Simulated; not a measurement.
# Sb: a listed cell, distorted in several ways, part 2 of 2

A set of self-consistent runs on Sb under random distortions, further strains and shifts, swapped elements, distortions that keep the symmetry, other functionals, to map its energy surface near the listed cell.

DFT PBEsol, scalar-relativistic, plane waves, PAW. The steps go on from the part before.

**7. One element swapped, cell strained: Sb → Bi**

File input.yaml:

```yaml
crystal:
  lattice:
    - [-1.657915471, 1.657915471, 2.9364376893]
    - [1.657915471, -1.657915471, 2.9364376893]
    - [1.657915471, 1.657915471, -2.9364376893]
  atoms:
    - { symbol: Bi, position: [0.0, 0.0, 0.0] }
basis:
  ecutwfc: 420
kpoints:
  mp_grid: { grid: [18, 18, 18] }
hamiltonian:
  xc: pbesol
scf:
  occupations: { method: gaussian, width: 0.1 }
output:
  forces: true
  stress: true
  eigenvalues: true
```

Output (excerpt; [...] marks lines left out):

```text
Warning: RAYON_NUM_THREADS=1 ignored (pool sized by the plan → 1); use --threads N
[...]
Pseudopotentials: kind: paw
Pseudopotential: Bi, paw, valence charge 15, recommended cutoff 420 eV (normal), Bi.paw
Functional definition: PBEsol
[...]
Crystal: 1 atoms, lattice volume = 32.285 Å³
Basis set: ecut = 420 eV, 621 PW (Γ), exchange–correlation on 54×54×54 points (8 copies of the dense FFT grid, shifted against one another)
Bands: 12, of which v1, the nominal top of the filled ones, is band 8 counted from 1 (7 counted from 0)
Symmetry: 16 space group operations
Space group: I4/mmm (ITA 139), of the structure as read, at distance tolerance 3.2e-5 Å
k-points: 480 of 5832
[...]
SCF iter   1: F=—  HF=-12241.843330 eV  |F-HF|=—  |Δ(HF+E_count)|=         —  Δρ=1.96e-3  dr2=1.62e-3  ethr=1.77e-3  ⟨swp⟩=5.3  Hψ=32792  notcnv=0
[...]
SCF iter   7: F=-12241.842153 eV  HF=-12241.842153 eV  |F-HF|=6.87e-8  |Δ(HF+E_count)|=   3.22e-7  Δρ=1.68e-5  dr2=6.60e-8  ethr=6.67e-10  ⟨swp⟩=5.6  Hψ=27428  notcnv=0
[...]
SCF converged after 7 iterations
Free energy (F): -12241.842153 eV
[...]
E sigma→0 (E₀):  -12241.840718 eV
Entropy (-TS):   -0.002871 eV (-2.871 meV/atom)
Fermi energy:    11.079602 eV
[...]
--- Forces (eV/Å), atoms counted from 1 ---
  atom   1  Bi     0.00000000     0.00000000    -0.00000000
[...]
--- Stress (GPa, compression-positive) ---
       -1.888862      -0.000000       0.000000
       -0.000000      -1.888862       0.000000
        0.000000       0.000000      -3.616321
  P = ⅓ Tr σ = -2.4647 GPa (-24.647 kbar)
--- Band table (eV; the first three rows and the last of 480) ---
  k-point 0: bands = ["-12.0273", "-11.9448", "-11.8708", "-11.8708", "-11.7822", "-2.3347", "14.9213", "15.9368", "15.9368", "19.1116", "20.6017", "21.1437"]
[...]
```

Run time: 8.1 s. Hardware: 1 thread of an Arm CPU, shared host; peak memory 0.44 GiB.

**8. Random moves and strain, cell strained**

The change: strain xx, yy, zz, yz, xz, xy = -0.9, -0.6, -1.2, +0.5, -0.1, -0.1 %.

File input.yaml:

```yaml
crystal:
  lattice:
    - [-1.5654320835, 1.5815234967, 2.6892221501]
    - [1.5616353697, -1.5544041123, 2.671249592]
    - [1.5622790031, 1.551251032, -2.6734567483]
  atoms:
    - { symbol: Sb, position: [0.0, 0.0, 0.0] }
basis:
  ecutwfc: 420
kpoints:
  mp_grid: { grid: [14, 14, 16] }
hamiltonian:
  xc: pbesol
scf:
  occupations: { method: gaussian, width: 0.1 }
output:
  forces: true
  stress: true
  eigenvalues: true
```

Output (excerpt; [...] marks lines left out):

```text
Warning: RAYON_NUM_THREADS=1 ignored (pool sized by the plan → 1); use --threads N
[...]
Pseudopotentials: kind: paw
Pseudopotential: Sb, paw, valence charge 15, recommended cutoff 420 eV (normal), Sb.paw
Functional definition: PBEsol
[...]
Crystal: 1 atoms, lattice volume = 26.229 Å³
Basis set: ecut = 420 eV, 505 PW (Γ), exchange–correlation on 48×48×48 points (8 copies of the dense FFT grid, shifted against one another)
Bands: 12, of which v1, the nominal top of the filled ones, is band 8 counted from 1 (7 counted from 0)
Symmetry: 2 space group operations
Space group: P-1 (ITA 2), of the structure as read, at distance tolerance 3.0e-5 Å
k-points: 1572 of 3136
[...]
SCF iter   1: F=—  HF=-6407.830757 eV  |F-HF|=—  |Δ(HF+E_count)|=         —  Δρ=2.51e-3  dr2=8.41e-4  ethr=1.77e-3  ⟨swp⟩=5.0  Hψ=110742  notcnv=0
[...]
SCF iter   7: F=-6407.829599 eV  HF=-6407.829599 eV  |F-HF|=1.51e-8  |Δ(HF+E_count)|=   8.65e-8  Δρ=6.72e-6  dr2=1.23e-8  ethr=6.67e-10  ⟨swp⟩=5.7  Hψ=72250  notcnv=0
[...]
SCF converged after 7 iterations
Free energy (F): -6407.829599 eV
[...]
E sigma→0 (E₀):  -6407.827807 eV
Entropy (-TS):   -0.003584 eV (-3.584 meV/atom)
Fermi energy:    11.961346 eV
[...]
--- Forces (eV/Å), atoms counted from 1 ---
  atom   1  Sb     0.00000000     0.00000000     0.00000000
[...]
--- Stress (GPa, compression-positive) ---
        0.888350      -0.148057       0.106656
       -0.148057       0.509773       0.071219
        0.106656       0.071219       0.242375
  P = ⅓ Tr σ = 0.5468 GPa (5.468 kbar)
--- Band table (eV; the first three rows and the last of 1572) ---
  k-point 0: bands = ["-17.3450", "-17.2943", "-17.2579", "-17.2567", "-17.1982", "-1.2221", "16.8231", "17.5298", "17.6069", "22.0125", "22.5195", "23.3433"]
[...]
```

Wall time 21 s (1 thread of an Arm CPU, shared host); peak memory 0.7 GiB.

**9. A distortion that keeps the symmetry**

Against the listed cell: strain xx, yy, zz, yz, xz, xy = +3.7, +3.7, +0.7, +0.0, +0.0, +0.0 %.

File input.yaml:

```yaml
crystal:
  lattice:
    - [-1.6342415538, 1.6342415538, 2.7298372249]
    - [1.6342415538, -1.6342415538, 2.7298372249]
    - [1.6342415538, 1.6342415538, -2.7298372249]
  atoms:
    - { symbol: Sb, position: [0.0, 0.0, 0.0] }
basis:
  ecutwfc: 420
kpoints:
  mp_grid: { grid: [16, 16, 16] }
hamiltonian:
  xc: pbesol
scf:
  occupations: { method: gaussian, width: 0.1 }
output:
  forces: true
  stress: true
  eigenvalues: true
```

Output (excerpt; [...] marks lines left out):

```text
Warning: RAYON_NUM_THREADS=1 ignored (pool sized by the plan → 1); use --threads N
[...]
Pseudopotentials: kind: paw
Pseudopotential: Sb, paw, valence charge 15, recommended cutoff 420 eV (normal), Sb.paw
Functional definition: PBEsol
[...]
Crystal: 1 atoms, lattice volume = 29.163 Å³
Basis set: ecut = 420 eV, 565 PW (Γ), exchange–correlation on 48×48×48 points (8 copies of the dense FFT grid, shifted against one another)
Bands: 12, of which v1, the nominal top of the filled ones, is band 8 counted from 1 (7 counted from 0)
Symmetry: 16 space group operations
Space group: I4/mmm (ITA 139), of the structure as read, at distance tolerance 3.1e-5 Å
k-points: 349 of 4096
[...]
SCF iter   1: F=—  HF=-6407.785002 eV  |F-HF|=—  |Δ(HF+E_count)|=         —  Δρ=2.45e-3  dr2=9.52e-4  ethr=1.77e-3  ⟨swp⟩=5.1  Hψ=24549  notcnv=0
[...]
SCF iter   6: F=-6407.783779 eV  HF=-6407.783779 eV  |F-HF|=1.42e-8  |Δ(HF+E_count)|=   2.74e-7  Δρ=7.51e-6  dr2=2.25e-8  ethr=6.67e-10  ⟨swp⟩=5.1  Hψ=21589  notcnv=0
[...]
SCF converged after 6 iterations
Free energy (F): -6407.783779 eV
[...]
E sigma→0 (E₀):  -6407.782194 eV
Entropy (-TS):   -0.003171 eV (-3.171 meV/atom)
Fermi energy:    10.305810 eV
[...]
--- Forces (eV/Å), atoms counted from 1 ---
  atom   1  Sb    -0.00000000    -0.00000000     0.00000000
[...]
--- Stress (GPa, compression-positive) ---
       -5.747886      -0.000000      -0.000000
       -0.000000      -5.747886       0.000000
       -0.000000       0.000000      -4.775307
  P = ⅓ Tr σ = -5.4237 GPa (-54.237 kbar)
--- Band table (eV; the first three rows and the last of 349) ---
  k-point 0: bands = ["-18.9394", "-18.9182", "-18.8972", "-18.8972", "-18.8505", "-2.0758", "14.6097", "15.1339", "15.1339", "19.9316", "20.7294", "20.9834"]
[...]
```

Run time: 5.1 s. Hardware: 1 thread of an Arm CPU, shared host; peak memory 0.38 GiB.

**10. Functional and cell changed: PBE**

What differs from the listed cell: strain xx, yy, zz, yz, xz, xy = +0.7, +0.7, -8.3, +0.0, +0.0, +0.0 %.

File input.yaml:

```yaml
crystal:
  lattice:
    - [-1.5868349905, 1.5868349905, 2.4855729304]
    - [1.5868349905, -1.5868349905, 2.4855729304]
    - [1.5868349905, 1.5868349905, -2.4855729304]
  atoms:
    - { symbol: Sb, position: [0.0, 0.0, 0.0] }
basis:
  ecutwfc: 420
kpoints:
  mp_grid: { grid: [18, 18, 18] }
hamiltonian:
  xc: pbe
scf:
  occupations: { method: gaussian, width: 0.1 }
output:
  forces: true
  stress: true
  eigenvalues: true
```

Output (excerpt; [...] marks lines left out):

```text
Warning: RAYON_NUM_THREADS=1 ignored (pool sized by the plan → 1); use --threads N
[...]
Pseudopotentials: kind: paw
Pseudopotential: Sb, paw, valence charge 15, recommended cutoff 420 eV (normal), Sb.paw
Functional definition: PBE
[...]
Crystal: 1 atoms, lattice volume = 25.035 Å³
Basis set: ecut = 420 eV, 501 PW (Γ), exchange–correlation on 48×48×48 points (8 copies of the dense FFT grid, shifted against one another)
Bands: 12, of which v1, the nominal top of the filled ones, is band 8 counted from 1 (7 counted from 0)
Symmetry: 16 space group operations
Space group: I4/mmm (ITA 139), of the structure as read, at distance tolerance 2.9e-5 Å
k-points: 480 of 5832
[...]
SCF iter   1: F=—  HF=-6484.129432 eV  |F-HF|=—  |Δ(HF+E_count)|=         —  Δρ=1.01e-3  dr2=1.70e-4  ethr=1.77e-3  ⟨swp⟩=5.0  Hψ=33564  notcnv=0
[...]
SCF iter   6: F=-6484.129016 eV  HF=-6484.129016 eV  |F-HF|=7.33e-10  |Δ(HF+E_count)|=   4.35e-8  Δρ=1.49e-6  dr2=6.08e-10  ethr=4.45e-10  ⟨swp⟩=4.5  Hψ=25601  notcnv=0
[...]
SCF converged after 6 iterations
Free energy (F): -6484.129016 eV
[...]
E sigma→0 (E₀):  -6484.127277 eV
Entropy (-TS):   -0.003478 eV (-3.478 meV/atom)
Fermi energy:    12.899783 eV
[...]
--- Forces (eV/Å), atoms counted from 1 ---
  atom   1  Sb    -0.00000000     0.00000000     0.00000000
[...]
--- Stress (GPa, compression-positive) ---
        6.846008       0.000000       0.000000
        0.000000       6.846008       0.000000
        0.000000       0.000000       7.232353
  P = ⅓ Tr σ = 6.9748 GPa (69.748 kbar)
--- Band table (eV; the first three rows and the last of 480) ---
  k-point 0: bands = ["-16.4986", "-16.4518", "-16.4518", "-16.4482", "-16.3903", "-0.6286", "18.6900", "18.7825", "18.7825", "23.1736", "23.3474", "24.0530"]
[...]
```

Wall time 6.4 s (1 thread of an Arm CPU, shared host); peak memory 0.4 GiB.

**11. All points side by side**

The summary covers parts 1 to 2.

| step | case | energy (meV/atom) | pressure (GPa) | largest force (eV/Å) | gap on the mesh (eV) |
| --- | --- | --- | --- | --- | --- |
| 2 | a change within the space group | +0.0 | -2.7 | 0.00 | 0.00 |
| 4 | substitution of an element, cell strained: Sb → As | n/a | -11.2 | 0.00 | 0.00 |
| 5 | a distortion that keeps the symmetry | -6.3 | -2.0 | 0.00 | 0.00 |
| 7 | one element swapped, cell strained: Sb → Bi | n/a | -2.5 | 0.00 | 0.00 |
| 8 | random moves and strain, cell strained | -8.3* | 0.5 | 0.00 | 0.00 |
| 9 | a distortion that keeps the symmetry | +37.3* | -5.4 | 0.00 | 0.00 |
| 10 | functional and cell changed: PBE | n/a | 7.0 | 0.00 | 0.00 |

Energies are counted from step 2, with the smearing taken to zero; a star marks another k mesh, which can shift energies by itself, so starred rows don't rank against the others. Other atoms or functionals have another zero of energy (n/a). A gap of 0.00 means none on the mesh at this level.

In words: With one atom in the cell, moving it shifts the whole crystal, so no force arises from that. The distorted cells of the listed formula and level show no gap on the mesh. Spin-orbit coupling is left out for Bi, Sb.
